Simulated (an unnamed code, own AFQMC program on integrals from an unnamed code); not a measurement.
# ScHClO (doublet): quantum Monte Carlo beside coupled cluster as a fragment species, def2-SVP

How near does AFQMC come to the top of the ladder for ScHClO (doublet)?

Program: unnamed code, Gaussian basis, and an in-house AFQMC program on its integrals; all values are calculated. Level of theory: def2-SVP, frozen cores. These are calculated values, not measurements.

To be run: PBE (unrestricted); CCSD(T) on UHF; r2SCAN (unrestricted); PBE0 (unrestricted); B3LYP (unrestricted); CCSDT(Q) on UHF; CCSD(T) on UHF; wB97M-V (unrestricted); B2PLYP (unrestricted); CCSD(T) on UHF; PBE (unrestricted); r2SCAN (unrestricted); PBE0 (unrestricted); B3LYP (unrestricted); wB97M-V (unrestricted); B2PLYP (unrestricted); Phaseless AFQMC, CISD trial on UHF.

19 further runs of the same task are left out: 4 that didn't finish, 15 set aside as unsound or not needed.

## (1) What is computed

The geometry is a PBE0/def2-SVP stationary point (not a proven minimum).

4 atoms, charge 0, spin multiplicity 2.

Atoms are counted from 1 here; the program's logs count them from 0.

Bond lengths: O1–Sc2 1.820 Å, O1–H4 0.959 Å, Sc2–Cl3 2.288 Å. Angles: Sc2–O1–H4 158.2°, O1–Sc2–Cl3 128.6°.

## (2) PBE (unrestricted)

Contents of in.yaml:

```yaml
crystal:
  periodic: [false, false, false]
  atoms:
    - {symbol: O, position_ang: [1.768924, 1.564477, 0.708290]}
    - {symbol: Sc, position_ang: [1.520581, -0.216350, 0.425585]}
    - {symbol: Cl, position_ang: [3.022981, -1.924485, 0.671470]}
    - {symbol: H, position_ang: [2.228295, 2.373928, 0.938835]}
basis:
  gaussian: {orbitals: def2-SVP}
magnetization: {spin_polarized: true, initial_magnetization: 1}
hamiltonian: {xc: {name: PBE}}
output: {orbitals: {seedname: orbitals}}
```

On the command line:

```sh
> dft run in.yaml --threads 1 --pin off --events-out ev --progress --plain --max-ram 5120MiB --backend cpu
```

The program printed:

```text
Functional definition: PBE
  name "PBE"
  cite "Perdew, Burke & Ernzerhof, Phys. Rev. Lett. 77, 3865 (1996) doi:10.1103/PhysRevLett.77.3865"
  parent pbe
  parameter kappa = 0.804
  parameter beta = 0.06672455060314922
  exchange = pbe_x(kappa = kappa, mu = beta*pi^2/3)
  correlation = pbe_c(beta = beta)
778 factors; their error is unknown
mean field evaluation 1: about -35259.6964 eV, gradient 4.5e1 eV
mean field evaluation 2: about -35122.3867 eV, gradient 1.4e2 eV
mean field evaluation 4: about -35260.6205 eV, gradient 3.4e1 eV
mean field evaluation 8: about -35267.4252 eV, gradient 3.7e-1 eV
mean field evaluation 16: about -35267.4028 eV, gradient 3.9e-4 eV
mean field evaluation 32: about -35266.8549 eV, gradient 4.2e0 eV
mean field -35267.40284759 eV, -1296.0531495446 hartree, gradient 9.0e-6 eV, S^2 0.751354; 6 other end points of the search recorded, 0 dependent functions left out
reference -35267.40292113 eV, -1296.0531522473 hartree; 24, 23 occupied and 44, 45 virtual orbitals, 778 factors
Total energy: -35267.40292113 eV, -1296.0531522473 hartree
```

It took 4 s on 1 thread of AMD EPYC 7R13 (Zen 3), shared host; peak memory 1.9 GiB.

From the report: ⟨S²⟩ of the determinant 0.751 (pure doublet: 0.75).

## (3) CCSD(T) on UHF

Edit in.yaml of step 2 so:

```diff
@@ -10,3 +10,2 @@
 magnetization: {spin_polarized: true, initial_magnetization: 1}
-hamiltonian: {xc: {name: PBE}}
-output: {orbitals: {seedname: orbitals}}
+correlation: {method: ccsd_t, electrons: outside_noble_gas, hamiltonian_folder: ham}
```

On the command line:

```sh
> dft run in.yaml --threads 1 --pin off --events-out ev --progress --plain --max-ram 15360MiB --backend cuda --devices 0, --max-vram 18GiB
```

The program printed, shortened:

```text
Functional definition: HF
  name "HF"
  cite "Fock, Z. Phys. 61, 126 (1930) doi:10.1007/BF01340294"
  parent pbe
[...]
687 factors; integrals over basis functions are off by at most 8.0e-4 eV
[...]
mean field -35226.26731823 eV, -1294.5414467234 hartree, gradient 1.7e-6 eV, S^2 0.752878; 10 other end points of the search recorded, 0 dependent functions left out
determinant -35226.26731823 eV, -1294.5414467234 hartree, with singles and doubles -35236.77232594 eV, -1294.9274986360 hartree
determinant -35225.88454686 eV, -1294.5273801349 hartree, with singles and doubles -35236.13447738 eV, -1294.9040581339 hartree
determinant -35225.86106325 eV, -1294.5265171281 hartree, with singles and doubles -35236.13192887 eV, -1294.9039644781 hartree
determinant -35224.79841900 eV, -1294.4874656723 hartree, with singles and doubles -35235.04833460 eV, -1294.8641431230 hartree
determinant -35224.51997079 eV, -1294.4772328893 hartree, with singles and doubles -35234.83511322 eV, -1294.8563073818 hartree
15 core orbitals not correlated: weight in the atoms' cores, before any rotation towards them, 0.979 or more for the frozen orbitals, at most 0.022 for the correlated occupied ones
reference -35226.26731823 eV, -1294.5414467234 hartree; 9, 8 occupied and 44, 45 virtual orbitals, 687 factors
second order -10.04564801 eV of doubles, -0.00000000 eV of singles
cycle   1  -10.50617843 eV  change   -1.2e-3 eV  update   2.3e-3
[...]
cycle  12  -10.50684066 eV  change    1.8e-5 eV  update   6.0e-6
perturbative correction -0.28995248 eV, -0.0106555572 hartree
Total energy: -35237.06411138 eV, -1294.9382215532 hartree
```

Wall time 13 s (1 × NVIDIA H100 80GB HBM3 with 1 thread of AMD EPYC 7R13 (Zen 3), shared host); peak host memory 1.9 GiB.

From the report: ⟨S²⟩ of the determinant 0.753 (pure doublet: 0.75); correlation -10.7968 eV; T1 0.022; largest double amplitude 0.04.

This run also writes the integrals to the folder ham.

## (4) r2SCAN (unrestricted)

Edit in.yaml of step 3 so:

```diff
@@ -10,2 +10,2 @@
 magnetization: {spin_polarized: true, initial_magnetization: 1}
-correlation: {method: ccsd_t, electrons: outside_noble_gas, hamiltonian_folder: ham}
+hamiltonian: {xc: {name: r2SCAN}}
```

On the command line:

```sh
> dft run in.yaml --threads 1 --pin off --events-out ev --progress --plain --max-ram 5120MiB --backend cpu
```

The program printed, shortened:

```text
Functional definition: r2SCAN
  name "r2SCAN"
  cite "Furness, Kaplan, Ning, Perdew & Sun, J. Phys. Chem. Lett. 11, 8208 (2020) doi:10.1021/acs.jpclett.0c02405"
  cite "Furness, Kaplan, Ning, Perdew & Sun, J. Phys. Chem. Lett. 11, 9248 (2020) doi:10.1021/acs.jpclett.0c03077"
  parent r2scan
[...]
778 factors; their error is unknown
[...]
mean field -35278.18369703 eV, -1296.4493384541 hartree, gradient 5.4e-6 eV, S^2 0.752034; 6 other end points of the search recorded, 0 dependent functions left out
reference -35278.18374457 eV, -1296.4493402012 hartree; 24, 23 occupied and 44, 45 virtual orbitals, 778 factors
Total energy: -35278.18374457 eV, -1296.4493402012 hartree
```

Wall time 11 s (1 thread of AMD EPYC 7R13 (Zen 3), shared host); peak memory 1.9 GiB.

From the report: ⟨S²⟩ of the determinant 0.752 (pure doublet: 0.75).

## (5) PBE0 (unrestricted)

Edit in.yaml of step 4 so:

```diff
@@ -10,2 +10,3 @@
 magnetization: {spin_polarized: true, initial_magnetization: 1}
-hamiltonian: {xc: {name: r2SCAN}}
+hamiltonian: {xc: {name: PBE0}}
+output: {orbitals: {seedname: orbitals}}
```

Launched as before.

The program printed, shortened:

```text
Functional definition: PBE0
  name "PBE0"
  cite "Adamo & Barone, J. Chem. Phys. 110, 6158 (1999) doi:10.1063/1.478522"
  cite "Perdew, Burke & Ernzerhof, Phys. Rev. Lett. 77, 3865 (1996) doi:10.1103/PhysRevLett.77.3865"
  parent pbe
[...]
687 factors; integrals over basis functions are off by at most 8.0e-4 eV
[...]
mean field -35269.24189026 eV, -1296.1207331163 hartree, gradient 2.2e-5 eV, S^2 0.751640; 6 other end points of the search recorded, 0 dependent functions left out
reference -35269.24194606 eV, -1296.1207351671 hartree; 24, 23 occupied and 44, 45 virtual orbitals, 687 factors
Total energy: -35269.24194606 eV, -1296.1207351671 hartree
```

Run time: 6.5 s. Hardware: 1 thread of AMD EPYC 7R13 (Zen 3), shared host; peak memory 1.9 GiB.

From the report: ⟨S²⟩ of the determinant 0.752 (pure doublet: 0.75).

## (6) B3LYP (unrestricted)

Edit in.yaml of step 5 so:

```diff
@@ -10,3 +10,2 @@
 magnetization: {spin_polarized: true, initial_magnetization: 1}
-hamiltonian: {xc: {name: PBE0}}
-output: {orbitals: {seedname: orbitals}}
+hamiltonian: {xc: {name: B3LYP}}
```

Launched as before.

The program printed, shortened:

```text
Functional definition: B3LYP
  name "B3LYP"
  cite "Stephens, Devlin, Chabalowski & Frisch, J. Phys. Chem. 98, 11623 (1994) doi:10.1021/j100096a001"
  cite "Becke, Phys. Rev. A 38, 3098 (1988) doi:10.1103/PhysRevA.38.3098"
  cite "Lee, Yang & Parr, Phys. Rev. B 37, 785 (1988) doi:10.1103/PhysRevB.37.785"
  cite "Vosko, Wilk & Nusair, Can. J. Phys. 58, 1200 (1980) doi:10.1139/p80-159"
[...]
687 factors; integrals over basis functions are off by at most 8.0e-4 eV
[...]
mean field -35281.55519465 eV, -1296.5732387065 hartree, gradient 1.5e-5 eV, S^2 0.750962; 6 other end points of the search recorded, 0 dependent functions left out
reference -35281.55546063 eV, -1296.5732484809 hartree; 24, 23 occupied and 44, 45 virtual orbitals, 687 factors
Total energy: -35281.55546063 eV, -1296.5732484809 hartree
```

Run time: 6.5 s. Hardware: 1 thread of AMD EPYC 7R13 (Zen 3), shared host; peak memory 1.9 GiB.

From the report: ⟨S²⟩ of the determinant 0.751 (pure doublet: 0.75).

## (7) CCSDT(Q) on UHF

Edit in.yaml of step 6 so:

```diff
@@ -10,2 +10,2 @@
 magnetization: {spin_polarized: true, initial_magnetization: 1}
-hamiltonian: {xc: {name: B3LYP}}
+correlation: {method: ccsdt_q, electrons: outside_noble_gas}
```

On the command line:

```sh
> dft run in.yaml --threads 1 --pin off --events-out ev --progress --plain --max-ram 15360MiB --backend cuda --devices 0, --max-vram 18GiB
```

The program printed, shortened:

```text
Functional definition: HF
  name "HF"
  cite "Fock, Z. Phys. 61, 126 (1930) doi:10.1007/BF01340294"
  parent pbe
[...]
1218 factors; integrals over basis functions are off by at most 1.3e-7 eV
[...]
mean field -35226.26741834 eV, -1294.5414504025 hartree, gradient 2.1e-6 eV, S^2 0.752878; 10 other end points of the search recorded, 0 dependent functions left out
determinant -35226.26741834 eV, -1294.5414504025 hartree, with singles and doubles -35236.77245834 eV, -1294.9275035017 hartree
determinant -35225.88463600 eV, -1294.5273834109 hartree, with singles and doubles -35236.13459430 eV, -1294.9040624305 hartree
determinant -35225.86115305 eV, -1294.5265204284 hartree, with singles and doubles -35236.13204410 eV, -1294.9039687126 hartree
determinant -35224.79853045 eV, -1294.4874697680 hartree, with singles and doubles -35235.04847306 eV, -1294.8641482112 hartree
determinant -35224.52006742 eV, -1294.4772364403 hartree, with singles and doubles -35234.83524076 eV, -1294.8563120688 hartree
15 core orbitals not correlated: weight in the atoms' cores, before any rotation towards them, 0.979 or more for the frozen orbitals, at most 0.022 for the correlated occupied ones
reference -35226.26741834 eV, -1294.5414504025 hartree; 9, 8 occupied and 44, 45 virtual orbitals, 1218 factors
second order -10.04570284 eV of doubles, -0.00000000 eV of singles
cycle   1  -10.17195785 eV  change   -1.3e-1 eV  update   1.1e-1
[...]
cycle  23  -10.81714579 eV  change   -1.5e-6 eV  update   1.2e-6
perturbative correction -0.03477570 eV, -0.0012779835 hartree
Total energy: -35237.11933984 eV, -1294.9402511616 hartree
```

Run time: 25 s. Hardware: 1 × NVIDIA H100 80GB HBM3 with 1 thread of AMD EPYC 7R13 (Zen 3), shared host; peak host memory 1.9 GiB.

From the report: ⟨S²⟩ of the determinant 0.753 (pure doublet: 0.75); correlation -10.8519 eV; T1 0.023; largest double amplitude 0.05.

## (8) CCSD(T) on UHF

Edit in.yaml of step 7 so:

```diff
@@ -8,4 +8,4 @@
 basis:
-  gaussian: {orbitals: def2-SVP}
+  gaussian: {orbitals: def2-TZVPP}
 magnetization: {spin_polarized: true, initial_magnetization: 1}
-correlation: {method: ccsdt_q, electrons: outside_noble_gas}
+correlation: {method: ccsd_t, electrons: outside_noble_gas}
```

The command is unchanged.

The program printed, shortened:

```text
Functional definition: HF
  name "HF"
  cite "Fock, Z. Phys. 61, 126 (1930) doi:10.1007/BF01340294"
  parent pbe
[...]
970 factors; integrals over basis functions are off by at most 1.0e-3 eV
[...]
mean field -35235.92488227 eV, -1294.8963556556 hartree, gradient 3.9e-6 eV, S^2 0.752326; 6 other end points of the search recorded, 0 dependent functions left out
determinant -35235.92488227 eV, -1294.8963556556 hartree, with singles and doubles -35249.80654549 eV, -1295.4064973699 hartree
determinant -35235.51572363 eV, -1294.8813193531 hartree, with singles and doubles -35249.21787070 eV, -1295.3848639700 hartree
determinant -35235.48937316 eV, -1294.8803509910 hartree, with singles and doubles -35249.21705706 eV, -1295.3848340696 hartree
15 core orbitals not correlated: weight in the atoms' cores, before any rotation towards them, 0.973 or more for the frozen orbitals, at most 0.026 for the correlated occupied ones
reference -35235.92488227 eV, -1294.8963556556 hartree; 9, 8 occupied and 127, 128 virtual orbitals, 970 factors
second order -13.41029632 eV of doubles, -0.00000000 eV of singles
cycle   1  -13.80074130 eV  change   -7.4e-1 eV  update   3.1e-2
[...]
cycle  14  -13.84832697 eV  change    2.0e-5 eV  update   1.8e-5
perturbative correction -0.60921326 eV, -0.0223881745 hartree
Total energy: -35250.38242250 eV, -1295.4276604595 hartree
```

It took 11 s on 1 × NVIDIA H100 80GB HBM3 with 1 thread of AMD EPYC 7R13 (Zen 3), shared host; peak host memory 1.9 GiB.

From the report: ⟨S²⟩ of the determinant 0.752 (pure doublet: 0.75); correlation -14.4575 eV; T1 0.021; largest double amplitude 0.03.

## (9) wB97M-V (unrestricted)

Edit in.yaml of step 8 so:

```diff
@@ -8,4 +8,5 @@
 basis:
-  gaussian: {orbitals: def2-TZVPP}
+  gaussian: {orbitals: def2-SVP}
 magnetization: {spin_polarized: true, initial_magnetization: 1}
-correlation: {method: ccsd_t, electrons: outside_noble_gas}
+hamiltonian: {xc: {name: wB97M-V}}
+output: {orbitals: {seedname: orbitals}}
```

On the command line:

```sh
> dft run in.yaml --threads 1 --pin off --events-out ev --progress --plain --max-ram 5120MiB --backend cpu
```

The program printed, shortened:

```text
Functional definition: wB97M-V
  name "wB97M-V"
  cite "Mardirossian & Head-Gordon, J. Chem. Phys. 144, 214110 (2016) doi:10.1063/1.4952647"
  cite "Becke, J. Chem. Phys. 107, 8554 (1997) doi:10.1063/1.475007"
  cite "Vydrov & Van Voorhis, J. Chem. Phys. 133, 244103 (2010) doi:10.1063/1.3521275"
  # Of w^i u^j: cxij and so on, Table III.
[...]
  gx(w, u) = 1 - cx + cx01*u + cx10*w
  gss(w, u) = css00 + css04*u^4 + css10*w + css20*w^2 + css43*w^4*u^3
  gos(w, u) = cos00 + cos10*w + (cos20 + cos21*u)*w^2 + (cos60 + cos61*u)*w^6
[...]
      + integral(e_c_pw_mod_opposite_spin*gos(b97_w_opposite, b97_u_opposite)) + vv10(b, c)
687 factors; integrals over basis functions are off by at most 8.0e-4 eV
142 factors; integrals over basis functions are off by at most 2.9e-5 eV
[...]
mean field -35278.24447325 eV, -1296.4515719388 hartree, gradient 1.1e-5 eV, S^2 0.750621; 6 other end points of the search recorded, 0 dependent functions left out
reference -35278.24455162 eV, -1296.4515748191 hartree; 24, 23 occupied and 44, 45 virtual orbitals, 687 factors
Total energy: -35278.24455162 eV, -1296.4515748191 hartree
```

It took 28 s on 1 thread of AMD EPYC 7R13 (Zen 3), shared host; peak memory 1.9 GiB.

From the report: ⟨S²⟩ of the determinant 0.751 (pure doublet: 0.75).

## (10) B2PLYP (unrestricted)

Edit in.yaml of step 9 so:

```diff
@@ -10,3 +10,3 @@
 magnetization: {spin_polarized: true, initial_magnetization: 1}
-hamiltonian: {xc: {name: wB97M-V}}
-output: {orbitals: {seedname: orbitals}}
+hamiltonian: {xc: {name: B2PLYP}}
+correlation: {electrons: outside_noble_gas}
```

Launched as before.

The program printed, shortened:

```text
Functional definition: B2PLYP
  name "B2PLYP"
  cite "Grimme, J. Chem. Phys. 124, 034108 (2006) doi:10.1063/1.2148954"
  cite "Becke, Phys. Rev. A 38, 3098 (1988) doi:10.1103/PhysRevA.38.3098"
  cite "Lee, Yang & Parr, Phys. Rev. B 37, 785 (1988) doi:10.1103/PhysRevB.37.785"
[...]
687 factors; integrals over basis functions are off by at most 8.0e-4 eV
[...]
mean field -35265.15065517 eV, -1295.9703829997 hartree, gradient 3.9e-6 eV, S^2 0.751581; 7 other end points of the search recorded, 0 dependent functions left out
15 core orbitals not correlated: weight in the atoms' cores, before any rotation towards them, 0.983 or more for the frozen orbitals, at most 0.017 for the correlated occupied ones
reference -35265.15082137 eV, -1295.9703891076 hartree; 9, 8 occupied and 44, 45 virtual orbitals, 687 factors
second order -12.62816484 eV of doubles, -0.00000000 eV of singles
Total energy: -35268.56042588 eV, -1296.0956897621 hartree
```

Wall time 8.5 s (1 thread of AMD EPYC 7R13 (Zen 3), shared host); peak memory 1.9 GiB.

From the report: ⟨S²⟩ of the determinant 0.752 (pure doublet: 0.75).

## (11) CCSD(T) on UHF

Edit in.yaml of step 10 so:

```diff
@@ -8,5 +8,4 @@
 basis:
-  gaussian: {orbitals: def2-SVP}
+  gaussian: {orbitals: "def2-QZVPP.json"}
 magnetization: {spin_polarized: true, initial_magnetization: 1}
-hamiltonian: {xc: {name: B2PLYP}}
-correlation: {electrons: outside_noble_gas}
+correlation: {method: ccsd_t, electrons: outside_noble_gas}
```

On the command line:

```sh
> dft run in.yaml --threads 1 --pin off --events-out ev --progress --plain --max-ram 15360MiB --backend cuda --devices 0, --max-vram 18GiB
```

The program printed, shortened:

```text
Functional definition: HF
  name "HF"
  cite "Fock, Z. Phys. 61, 126 (1930) doi:10.1007/BF01340294"
  parent pbe
[...]
1577 factors; integrals over basis functions are off by at most 5.6e-4 eV
[...]
mean field -35236.73950892 eV, -1294.9262926329 hartree, gradient 1.2e-6 eV, S^2 0.752360; 5 other end points of the search recorded, 0 dependent functions left out
determinant -35236.73950892 eV, -1294.9262926329 hartree, with singles and doubles -35251.77007654 eV, -1295.4786558050 hartree
determinant -35236.35169690 eV, -1294.9120408039 hartree, with singles and doubles -35251.21721737 eV, -1295.4583386050 hartree
determinant -35236.32163485 eV, -1294.9109360440 hartree, with singles and doubles -35251.21331236 eV, -1295.4581950986 hartree
15 core orbitals not correlated: weight in the atoms' cores, before any rotation towards them, 0.972 or more for the frozen orbitals, at most 0.026 for the correlated occupied ones
reference -35236.73950892 eV, -1294.9262926329 hartree; 9, 8 occupied and 226, 227 virtual orbitals, 1577 factors
second order -14.55633283 eV of doubles, -0.00000000 eV of singles
cycle   1  -14.82783636 eV  change    -1.3e0 eV  update   3.1e-2
[...]
cycle  15  -14.88971752 eV  change    4.9e-6 eV  update   1.7e-5
perturbative correction -0.69892251 eV, -0.0256849286 hartree
Total energy: -35252.32814895 eV, -1295.4991645878 hartree
```

It took 30 s on 1 × NVIDIA H100 80GB HBM3 with 1 thread of AMD EPYC 7R13 (Zen 3), shared host; peak host memory 1.9 GiB.

From the report: ⟨S²⟩ of the determinant 0.752 (pure doublet: 0.75); correlation -15.5886 eV; T1 0.021; largest double amplitude 0.03.

## (12) PBE (unrestricted)

Edit in.yaml of step 11 so:

```diff
@@ -8,4 +8,5 @@
 basis:
-  gaussian: {orbitals: "def2-QZVPP.json"}
+  gaussian: {orbitals: def2-TZVP}
 magnetization: {spin_polarized: true, initial_magnetization: 1}
-correlation: {method: ccsd_t, electrons: outside_noble_gas}
+hamiltonian: {xc: {name: PBE}}
+output: {orbitals: {seedname: orbitals}}
```

On the command line:

```sh
> dft run in.yaml --threads 1 --pin off --events-out ev --progress --plain --max-ram 5120MiB --backend cpu
```

The program printed:

```text
Functional definition: PBE
  name "PBE"
  cite "Perdew, Burke & Ernzerhof, Phys. Rev. Lett. 77, 3865 (1996) doi:10.1103/PhysRevLett.77.3865"
  parent pbe
  parameter kappa = 0.804
  parameter beta = 0.06672455060314922
  exchange = pbe_x(kappa = kappa, mu = beta*pi^2/3)
  correlation = pbe_c(beta = beta)
899 factors; their error is unknown
mean field evaluation 1: about -35266.3365 eV, gradient 5.3e1 eV
mean field evaluation 2: about -35171.3819 eV, gradient 1.3e2 eV
mean field evaluation 4: about -35270.8765 eV, gradient 3.7e1 eV
mean field evaluation 8: about -35277.0571 eV, gradient 3.7e-1 eV
mean field evaluation 16: about -35277.0207 eV, gradient 1.9e-3 eV
mean field evaluation 32: about -35277.0047 eV, gradient 1.6e0 eV
mean field -35277.02072950 eV, -1296.4066001855 hartree, gradient 1.7e-5 eV, S^2 0.751253; 7 other end points of the search recorded, 0 dependent functions left out
reference -35277.02078688 eV, -1296.4066022943 hartree; 24, 23 occupied and 95, 96 virtual orbitals, 899 factors
Total energy: -35277.02078688 eV, -1296.4066022943 hartree
```

It took 7 s on 1 thread of AMD EPYC 7R13 (Zen 3), shared host; peak memory 1.9 GiB.

From the report: ⟨S²⟩ of the determinant 0.751 (pure doublet: 0.75).

## (13) r2SCAN (unrestricted)

Edit in.yaml of step 12 so:

```diff
@@ -10,3 +10,2 @@
 magnetization: {spin_polarized: true, initial_magnetization: 1}
-hamiltonian: {xc: {name: PBE}}
-output: {orbitals: {seedname: orbitals}}
+hamiltonian: {xc: {name: r2SCAN}}
```

Same command.

The program printed, shortened:

```text
Functional definition: r2SCAN
  name "r2SCAN"
  cite "Furness, Kaplan, Ning, Perdew & Sun, J. Phys. Chem. Lett. 11, 8208 (2020) doi:10.1021/acs.jpclett.0c02405"
  cite "Furness, Kaplan, Ning, Perdew & Sun, J. Phys. Chem. Lett. 11, 9248 (2020) doi:10.1021/acs.jpclett.0c03077"
  parent r2scan
[...]
899 factors; their error is unknown
[...]
mean field -35287.58014174 eV, -1296.7946514282 hartree, gradient 1.6e-5 eV, S^2 0.752025; 8 other end points of the search recorded, 0 dependent functions left out
reference -35287.58017043 eV, -1296.7946524825 hartree; 24, 23 occupied and 95, 96 virtual orbitals, 899 factors
Total energy: -35287.58017043 eV, -1296.7946524825 hartree
```

It took 17 s on 1 thread of AMD EPYC 7R13 (Zen 3), shared host; peak memory 1.9 GiB.

From the report: ⟨S²⟩ of the determinant 0.752 (pure doublet: 0.75).

[end of part 1 of 2]
